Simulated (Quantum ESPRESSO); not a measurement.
# MgSi (P4/mmm) in Quantum ESPRESSO: further runs, part 3 of 3

Quantum ESPRESSO 7.5.

### Step 5. Phonon dispersion, PBEsol

The input, pw.in:

```
&CONTROL
  calculation = 'scf'
  prefix = 'pwscf'
  outdir = './tmp'
  pseudo_dir = './pseudo'
  tprnfor = .true.
  tstress = .true.
  disk_io = 'low'
/
&SYSTEM
  ibrav = 0
  celldm(1) = 8
  nat = 2
  ntyp = 2
  ecutwfc = 45
  ecutrho = 360
  nbnd = 13
  occupations = 'smearing'
  smearing = 'gaussian'
  degauss = 0.00999582
/
&ELECTRONS
  conv_thr = 4d-10
  electron_maxstep = 120
  mixing_beta = 0.5
/
ATOMIC_SPECIES
Si    28.0850 si_pbesol_v1.uspp.F.UPF
Mg    24.3050 mg_pbesol_v1.4.uspp.F.UPF
CELL_PARAMETERS alat
  0.6870085153131   0.0000000000000   0.0000000000000
  0.0000000000000   0.6870085153131   0.0000000000000
  0.0000000000000   0.0000000000000   0.9692941502993
ATOMIC_POSITIONS crystal
Si     0.5000000000    0.5000000000    0.5000000000
Mg     0.0000000000    0.0000000000    0.0000000000
K_POINTS automatic
6 6 6 0 0 0
```

The input, relax.in:

```
&CONTROL
  calculation = 'vc-relax'
  prefix = 'pwscf'
  outdir = './tmp'
  pseudo_dir = './pseudo'
  tprnfor = .true.
  tstress = .true.
  disk_io = 'low'
  nstep = 40
  forc_conv_thr = 0.0001
  etot_conv_thr = 1d-06
/
&SYSTEM
  ibrav = 0
  celldm(1) = 8
  nat = 2
  ntyp = 2
  ecutwfc = 45
  ecutrho = 360
  nbnd = 13
  occupations = 'smearing'
  smearing = 'gaussian'
  degauss = 0.00999582
/
&ELECTRONS
  conv_thr = 4d-10
  electron_maxstep = 120
  mixing_beta = 0.5
/
&IONS
  ion_dynamics = 'bfgs'
/
&CELL
  cell_dynamics = 'bfgs'
  press = 0
  press_conv_thr = 0.2
/
ATOMIC_SPECIES
Si    28.0850 si_pbesol_v1.uspp.F.UPF
Mg    24.3050 mg_pbesol_v1.4.uspp.F.UPF
CELL_PARAMETERS alat
  0.6870085153131   0.0000000000000   0.0000000000000
  0.0000000000000   0.6870085153131   0.0000000000000
  0.0000000000000   0.0000000000000   0.9692941502993
ATOMIC_POSITIONS crystal
Si     0.5000000000    0.5000000000    0.5000000000
Mg     0.0000000000    0.0000000000    0.0000000000
K_POINTS automatic
6 6 6 0 0 0
```

The input, scf2.in:

```
&CONTROL
  calculation = 'scf'
  prefix = 'pwscf'
  outdir = './tmp'
  pseudo_dir = './pseudo'
  tprnfor = .true.
  tstress = .true.
  disk_io = 'low'
/
&SYSTEM
  ibrav = 0
  celldm(1) = 8
  nat = 2
  ntyp = 2
  ecutwfc = 45
  ecutrho = 360
  nbnd = 13
  occupations = 'smearing'
  smearing = 'gaussian'
  degauss = 0.00999582
/
&ELECTRONS
  conv_thr = 1d-13
  electron_maxstep = 120
  mixing_beta = 0.5
  startingpot = 'file'
  startingwfc = 'file'
/
ATOMIC_SPECIES
Si    28.0850 si_pbesol_v1.uspp.F.UPF
Mg    24.3050 mg_pbesol_v1.4.uspp.F.UPF
CELL_PARAMETERS alat
  0.6831267739840   0.0000000000000   0.0000000000000
  0.0000000000000   0.6831267739840   0.0000000000000
  0.0000000000000   0.0000000000000   0.9664945508561
ATOMIC_POSITIONS crystal
Si     0.5000000000    0.5000000000    0.5000000000
Mg     0.0000000000    0.0000000000    0.0000000000
K_POINTS automatic
6 6 6 0 0 0
```

The input, ph.in:

```
phonon_bands of MgSi
&INPUTPH
  prefix = 'pwscf'
  outdir = './tmp'
  tr2_ph = 1d-18
  fildyn = 'dyn'
  niter_ph = 90
  alpha_mix(1) = 0.4
  ldisp = .true.
  nq1 = 2
  nq2 = 2
  nq3 = 2
/
```

The input, q2r.in:

```
&INPUT
  fildyn = 'dyn'
  zasr = 'crystal'
  flfrc = 'fc'
/
```

The input, matdyn.in:

```
&INPUT
  asr = 'crystal'
  flfrc = 'fc'
  flfrq = 'freq'
  q_in_cryst_coord = .true.
  flvec = ' '
/
80
 0.0000000000  0.0000000000  0.0000000000
 0.0000000000  0.0625000000  0.0000000000
 0.0000000000  0.1250000000  0.0000000000
 0.0000000000  0.1875000000  0.0000000000
 0.0000000000  0.2500000000  0.0000000000
 0.0000000000  0.3125000000  0.0000000000
 0.0000000000  0.3750000000  0.0000000000
 0.0000000000  0.4375000000  0.0000000000
 0.0000000000  0.5000000000  0.0000000000
 0.0625000000  0.5000000000  0.0000000000
 0.1250000000  0.5000000000  0.0000000000
 0.1875000000  0.5000000000  0.0000000000
 0.2500000000  0.5000000000  0.0000000000
 0.3125000000  0.5000000000  0.0000000000
 0.3750000000  0.5000000000  0.0000000000
 0.4375000000  0.5000000000  0.0000000000
 0.5000000000  0.5000000000  0.0000000000
 0.4583333333  0.4583333333  0.0000000000
 0.4166666667  0.4166666667  0.0000000000
 0.3750000000  0.3750000000  0.0000000000
 0.3333333333  0.3333333333  0.0000000000
 0.2916666667  0.2916666667  0.0000000000
 0.2500000000  0.2500000000  0.0000000000
 0.2083333333  0.2083333333  0.0000000000
 0.1666666667  0.1666666667  0.0000000000
 0.1250000000  0.1250000000  0.0000000000
 0.0833333333  0.0833333333  0.0000000000
 0.0416666667  0.0416666667  0.0000000000
 0.0000000000  0.0000000000  0.0000000000
 0.0000000000  0.0000000000  0.0833333333
 0.0000000000  0.0000000000  0.1666666667
 0.0000000000  0.0000000000  0.2500000000
 0.0000000000  0.0000000000  0.3333333333
 0.0000000000  0.0000000000  0.4166666667
 0.0000000000  0.0000000000  0.5000000000
 0.0000000000  0.0555555556  0.5000000000
 0.0000000000  0.1111111111  0.5000000000
 0.0000000000  0.1666666667  0.5000000000
 0.0000000000  0.2222222222  0.5000000000
 0.0000000000  0.2777777778  0.5000000000
 0.0000000000  0.3333333333  0.5000000000
 0.0000000000  0.3888888889  0.5000000000
 0.0000000000  0.4444444444  0.5000000000
 0.0000000000  0.5000000000  0.5000000000
 0.0555555556  0.5000000000  0.5000000000
 0.1111111111  0.5000000000  0.5000000000
 0.1666666667  0.5000000000  0.5000000000
 0.2222222222  0.5000000000  0.5000000000
 0.2777777778  0.5000000000  0.5000000000
 0.3333333333  0.5000000000  0.5000000000
 0.3888888889  0.5000000000  0.5000000000
 0.4444444444  0.5000000000  0.5000000000
 0.5000000000  0.5000000000  0.5000000000
 0.4615384615  0.4615384615  0.5000000000
 0.4230769231  0.4230769231  0.5000000000
 0.3846153846  0.3846153846  0.5000000000
 0.3461538462  0.3461538462  0.5000000000
 0.3076923077  0.3076923077  0.5000000000
 0.2692307692  0.2692307692  0.5000000000
 0.2307692308  0.2307692308  0.5000000000
 0.1923076923  0.1923076923  0.5000000000
 0.1538461538  0.1538461538  0.5000000000
 0.1153846154  0.1153846154  0.5000000000
 0.0769230769  0.0769230769  0.5000000000
 0.0384615385  0.0384615385  0.5000000000
 0.0000000000  0.0000000000  0.5000000000
 0.0000000000  0.5000000000  0.0000000000
 0.0000000000  0.5000000000  0.0833333333
 0.0000000000  0.5000000000  0.1666666667
 0.0000000000  0.5000000000  0.2500000000
 0.0000000000  0.5000000000  0.3333333333
 0.0000000000  0.5000000000  0.4166666667
 0.0000000000  0.5000000000  0.5000000000
 0.5000000000  0.5000000000  0.0000000000
 0.5000000000  0.5000000000  0.0833333333
 0.5000000000  0.5000000000  0.1666666667
 0.5000000000  0.5000000000  0.2500000000
 0.5000000000  0.5000000000  0.3333333333
 0.5000000000  0.5000000000  0.4166666667
 0.5000000000  0.5000000000  0.5000000000
```

The input, matdyn_dos.in:

```
&INPUT
  asr = 'crystal'
  flfrc = 'fc'
  dos = .true.
  fldos = 'phdos'
  nk1 = 9
  nk2 = 9
  nk3 = 9
  deltaE = 1
  flvec = ' '
  flfrq = ' '
/
```

The input, matdyn_mesh.in:

```
&INPUT
  asr = 'crystal'
  flfrc = 'fc'
  flfrq = 'mesh'
  q_in_cryst_coord = .true.
  flvec = ' '
/
512
 0.06250000  0.06250000  0.06250000
 0.06250000  0.06250000  0.18750000
 0.06250000  0.06250000  0.31250000
[... 509 further points of the even 8 x 8 x 8 mesh, shifted by half a step ...]
```

Potentials or basis: GBRV 1.5 PBEsol.

Run with:

```
$ OMP_NUM_THREADS=1 pw.x -in pw.in > pw.out
$ OMP_NUM_THREADS=1 pw.x -in relax.in > relax.out
$ OMP_NUM_THREADS=1 pw.x -in scf2.in > scf2.out
$ OMP_NUM_THREADS=1 ph.x -in ph.in > ph.out
$ OMP_NUM_THREADS=1 q2r.x -in q2r.in > q2r.out
$ OMP_NUM_THREADS=1 matdyn.x -in matdyn.in > matdyn.out
$ OMP_NUM_THREADS=1 matdyn.x -in matdyn_dos.in > matdyn_dos.out
$ OMP_NUM_THREADS=1 matdyn.x -in matdyn_mesh.in > matdyn_mesh.out
```

pw.out:

```text
This program is part of the open-source Quantum ESPRESSO suite
     for quantum simulation of materials; please cite
[... 9 lines left out ...]
     --------------------
     sticks:   dense  smooth     PW     G-vecs:    dense   smooth      PW
     Sum         869     437    137                27107     9573    1739

     Using Slab Decomposition

     bravais-lattice index     =            0
     lattice parameter (alat)  =       8.0000  a.u.
     unit-cell volume          =     234.2339 (a.u.)^3
     number of atoms/cell      =            2
     number of atomic types    =            2
     number of electrons       =        14.00
     number of Kohn-Sham states=           13
     kinetic-energy cutoff     =      45.0000  Ry
     charge density cutoff     =     360.0000  Ry
     scf convergence threshold =      4.0E-10
     mixing beta               =       0.5000
     number of iterations used =            8  plain     mixing
     Exchange-correlation= SLA  PW   PSX  PSC
                           (   1   4  10   8   0   0   0)

     celldm(1)=   8.000000  celldm(2)=   0.000000  celldm(3)=   0.000000
     celldm(4)=   0.000000  celldm(5)=   0.000000  celldm(6)=   0.000000

     crystal axes: (cart. coord. in units of alat)
               a(1) = (   0.687009   0.000000   0.000000 )
               a(2) = (   0.000000   0.687009   0.000000 )
               a(3) = (   0.000000   0.000000   0.969294 )

     reciprocal axes: (cart. coord. in units 2 pi/alat)
               b(1) = (  1.455586  0.000000  0.000000 )
               b(2) = (  0.000000  1.455586  0.000000 )
               b(3) = (  0.000000  0.000000  1.031679 )

     PseudoPot. # 1 for Si read from file:
     si_pbesol_v1.uspp.F.UPF
     Pseudo is Ultrasoft + core correction, Zval =  4.0
     Generated by new atomic code, or converted to UPF format
     Using radial grid of  899 points,  6 beta functions with:
                l(1) =   0
                l(2) =   0
                l(3) =   1
                l(4) =   1
                l(5) =   2
                l(6) =   2
     Q(r) pseudized with  8 coefficients,  rinner =    0.900   0.900   0.900
                                                       0.900   0.900

     PseudoPot. # 2 for Mg read from file:
     mg_pbesol_v1.4.uspp.F.UPF
     Pseudo is Ultrasoft, Zval = 10.0
     Generated by new atomic code, or converted to UPF format
     Using radial grid of  821 points,  7 beta functions with:
                l(1) =   0
                l(2) =   0
                l(3) =   0
                l(4) =   1
                l(5) =   1
                l(6) =   2
                l(7) =   2
     Q(r) pseudized with  8 coefficients,  rinner =    1.200   1.200   1.200
                                                       1.200   1.200

     atomic species   valence    mass     pseudopotential
     Si                4.00    28.08500     Si( 1.00)
     Mg               10.00    24.30500     Mg( 1.00)

     16 Sym. Ops., with inversion, found

   Cartesian axes

     site n.     atom                  positions (alat units)
         1        Si     tau(   1) = (   0.3435043   0.3435043   0.4846471  )
         2        Mg     tau(   2) = (   0.0000000   0.0000000   0.0000000  )

     number of k points=    40  Gaussian smearing, width (Ry)=  0.0100
                       cart. coord. in units 2pi/alat
        k(    1) = (   0.0000000   0.0000000   0.0000000), wk =   0.0092593
        k(    2) = (   0.0000000   0.0000000   0.1719464), wk =   0.0185185
        k(    3) = (   0.0000000   0.0000000   0.3438929), wk =   0.0185185
        k(    4) = (   0.0000000   0.0000000  -0.5158393), wk =   0.0092593
        k(    5) = (   0.0000000   0.2425977   0.0000000), wk =   0.0370370
        k(    6) = (   0.0000000   0.2425977   0.1719464), wk =   0.0740741
[... 32 lines left out ...]
        k(   39) = (  -0.7277930  -0.7277930   0.3438929), wk =   0.0185185
        k(   40) = (  -0.7277930  -0.7277930  -0.5158393), wk =   0.0092593

     Dense  grid:    27107 G-vectors     FFT dimensions: (  36,  36,  48)

     Smooth grid:     9573 G-vectors     FFT dimensions: (  24,  24,  36)

     Initial potential from superposition of free atoms

     starting charge      13.6991, renormalised to      14.0000
     Starting wfcs are    9 randomized atomic wfcs +    4 random wfcs

     Self-consistent Calculation

     iteration #  1     ecut=    45.00 Ry     beta= 0.50
     Davidson diagonalization with overlap
     ethr =  1.00E-02,  avg # of iterations =  6.2

     Threshold (ethr) on eigenvalues was too large:
     Diagonalizing with lowered threshold

     Davidson diagonalization with overlap
     ethr =  9.81E-04,  avg # of iterations =  1.1

     total energy              =    -134.64983731 Ry
     estimated scf accuracy    <       0.13793675 Ry

     iteration #  2     ecut=    45.00 Ry     beta= 0.50
     Davidson diagonalization with overlap
     ethr =  9.85E-04,  avg # of iterations =  2.3
[... 36 lines left out ...]
     total energy              =    -134.67106332 Ry
     estimated scf accuracy    <          9.3E-10 Ry

     iteration #  8     ecut=    45.00 Ry     beta= 0.50
     Davidson diagonalization with overlap
     ethr =  6.61E-12,  avg # of iterations =  2.1

     End of self-consistent calculation

          k = 0.0000 0.0000 0.0000 (  1197 PWs)   bands (ev):

   -67.6366 -34.5913 -34.5852 -34.5852  -3.1299   5.3075   7.1576  12.4617
    12.4617  13.5464  16.4460  20.5889  21.0270

          k = 0.0000 0.0000 0.1719 (  1197 PWs)   bands (ev):

   -67.6366 -34.5915 -34.5852 -34.5852  -2.9426   3.6178   9.3160  12.5645
    12.5645  13.7608  16.6299  19.3774  19.3774
[... 178 lines left out ...]
   -67.6292 -34.6278 -34.6278 -34.5818   3.9198   5.1911   5.1911   8.6788
     9.7944  11.7030  11.7030  15.5292  16.2875

          k =-0.7278-0.7278 0.3439 (  1200 PWs)   bands (ev):

   -67.6292 -34.6277 -34.6277 -34.5821   4.3869   5.5575   5.5575   8.2613
     9.1167  10.0371  10.0371  13.9930  19.1155

          k =-0.7278-0.7278-0.5158 (  1208 PWs)   bands (ev):

   -67.6292 -34.6277 -34.6277 -34.5823   4.7279   5.8003   5.8003   7.5302
     9.3582   9.3582   9.4051  13.3031  21.5448

     the Fermi energy is     8.2528 ev

!    total energy              =    -134.67106332 Ry
     estimated scf accuracy    <          1.1E-11 Ry
     smearing contrib. (-TS)   =      -0.00043622 Ry
     internal energy E=F+TS    =    -134.67062710 Ry

     The total energy is F=E-TS. E is the sum of the following terms:
     one-electron contribution =    -102.81739490 Ry
     hartree contribution      =      52.13012568 Ry
     xc contribution           =     -20.89441140 Ry
     ewald contribution        =     -63.08894648 Ry

     convergence has been achieved in   8 iterations

     Forces acting on atoms (cartesian axes, Ry/au):

     atom    1 type  1   force =     0.00000000    0.00000000    0.00000000
     atom    2 type  2   force =     0.00000000    0.00000000    0.00000000

     Total force =     0.000000     Total SCF correction =     0.000000

     Computing stress (Cartesian axis) and pressure

          total   stress  (Ry/bohr**3)                   (kbar)     P=       -8.55
  -0.00006244   0.00000000   0.00000000           -9.18        0.00        0.00
   0.00000000  -0.00006244   0.00000000            0.00       -9.18        0.00
   0.00000000   0.00000000  -0.00004944            0.00        0.00       -7.27

=------------------------------------------------------------------------------=
   JOB DONE.
=------------------------------------------------------------------------------=
```

It took 16 min on 1 thread of Intel Xeon Platinum 8259CL at 2.50GHz (Skylake/Cascade Lake), shared host; peak memory 0.15 GiB.

Results:

```
Free energy                            : -1832.2943 eV
Relaxed volume                         : 17.11 Å³/atom
Relaxed cell                           : a = 2.892 Å, b = 2.892 Å, c = 4.092 Å, α = 90.00°, β = 90.00°, γ = 90.00°
Space group after relaxing (to 0.05 Å) : P4/mmm (No. 123)
Pressure after relaxing                : 0.0 GPa
Band gap on the k mesh                 : none (metal or under the smearing width)
Highest phonon frequency               : 332 cm⁻¹
Most unstable mode                     : 157i cm⁻¹
```

The path:
```
step  energy change (eV)  largest force (eV/Å)  pressure (GPa)  volume (Å³)
   1              0.0000                0.0000           -0.85        34.71
   2             -0.0007                0.0000           -0.59        34.56
   3             -0.0013                0.0000           -0.21        34.34
   4             -0.0013                0.0000            0.01        34.22
   5             -0.0014                0.0000            0.01        34.22
   6             -0.0014                0.0000            0.01        34.22
   7             -0.0014                0.0000            0.00        34.22
```

Final structure:
```
CELL_PARAMETERS angstrom
2.89196 0.00000 0.00000
0.00000 2.89196 0.00000
0.00000 0.00000 4.09158
ATOMIC_POSITIONS crystal
Si 0.50000 0.50000 0.50000
Mg 0.00000 0.00000 0.00000
```

Phonon frequencies in cm⁻¹ (negative: imaginary):
```tsv
q point	frequencies
(0.000, 0.000, 0.000)	0 0 0 187 187 292
(0.000, 0.438, 0.000)	93 139 176 182 220 318
(0.375, 0.500, 0.000)	-137 -128 169 181 284 307
(0.292, 0.292, 0.000)	26 75 142 227 255 264
(0.000, 0.000, 0.000)	0 0 0 187 187 292
(0.000, 0.056, 0.500)	113 117 122 130 228 255
(0.000, 0.444, 0.500)	-114 99 118 207 274 328
(0.333, 0.500, 0.500)	-144 -118 204 247 267 314
(0.346, 0.346, 0.500)	-139 -87 217 232 275 292
(0.077, 0.077, 0.500)	101 119 132 139 232 256
(0.000, 0.500, 0.333)	-93 97 137 207 262 329
(0.500, 0.500, 0.333)	-154 -154 176 243 304 304
```

Phonon frequencies at the corners of the path (cm⁻¹, interpolated; i marks imaginary ones):
```tsv
point	frequencies
Γ	0 0 0 187 187 292
X	93 140 183 193 205 323
M	157i 157i 162 179 304 304
Z	117 117 122 122 226 254
R	117i 98 118 207 274 332
A	152i 152i 175 265 303 303
```

Phonon states per cell in windows of 25 cm⁻¹ (negative: imaginary):
| from (cm⁻¹) | total | Si | Mg |
| --- | --- | --- | --- |
| -150 | 0.17 | 0.16 | 0.02 |
| -125 | 0.20 | 0.16 | 0.04 |
| -100 | 0.15 | 0.12 | 0.03 |
| -75 | 0.10 | 0.08 | 0.02 |
| -50 | 0.09 | 0.07 | 0.02 |
| -25 | 0.09 | 0.07 | 0.01 |
| 0 | 0.09 | 0.08 | 0.02 |
| 25 | 0.13 | 0.10 | 0.03 |
| 50 | 0.24 | 0.17 | 0.07 |
| 75 | 0.40 | 0.26 | 0.15 |
| 100 | 0.32 | 0.21 | 0.11 |
| 125 | 0.28 | 0.15 | 0.13 |
| 150 | 0.47 | 0.25 | 0.22 |
| 175 | 0.64 | 0.29 | 0.35 |
| 200 | 0.64 | 0.31 | 0.34 |
| 225 | 0.61 | 0.23 | 0.38 |
| 250 | 0.41 | 0.12 | 0.29 |
| 275 | 0.49 | 0.12 | 0.37 |
| 300 | 0.42 | 0.04 | 0.38 |
| 325 | 0.02 | 0.00 | 0.01 |

Caveat: the k mesh is coarse (spacing up to 0.36 Å⁻¹), so the values aren't converged; the mesh is thin for the phonons of a metal; some modes are imaginary; the q mesh is small, so phonon branches between its points and thermal values are rough.

### Step 6. The runs side by side

| task | level | potentials or basis | k mesh | cutoff (eV) | smearing | form of the LDA correlation | q mesh | mesh quality | gap on the mesh (eV) | pressure (GPa) |
| --- | --- | --- | --- | --- | --- | --- | --- | --- | --- | --- |
| phonons | PBEsol | GBRV 1.5 PBEsol | 9 × 9 × 7 | 612 | cold 0.136 eV | - | - | not flagged | none | 0.0 |
| phonons | PBE | SSSP 1.3 efficiency PBE | 9 × 9 × 7 | 748 | cold 0.136 eV | - | - | not flagged | none | 0.0 |
| phonons | LDA | JTH 2.0 LDA | 9 × 9 × 7 | 707 | methfessel-paxton 0.272 eV | PW92 | - | not flagged | none | 0.0 |
| phonon dispersion | PBEsol | GBRV 1.5 PBEsol | 6 × 6 × 6 | 612 | gaussian 0.136 eV | - | 2 × 2 × 2 | coarse | none | 0.0 |

Alike in all rows: no spin polarisation; cell relaxed.

Caveats: some runs use coarse meshes; the mesh is thin for the phonons of a metal; some modes are imaginary (some runs).

Total energies depend on the potentials used, so only differences within one code and one set of settings carry meaning.
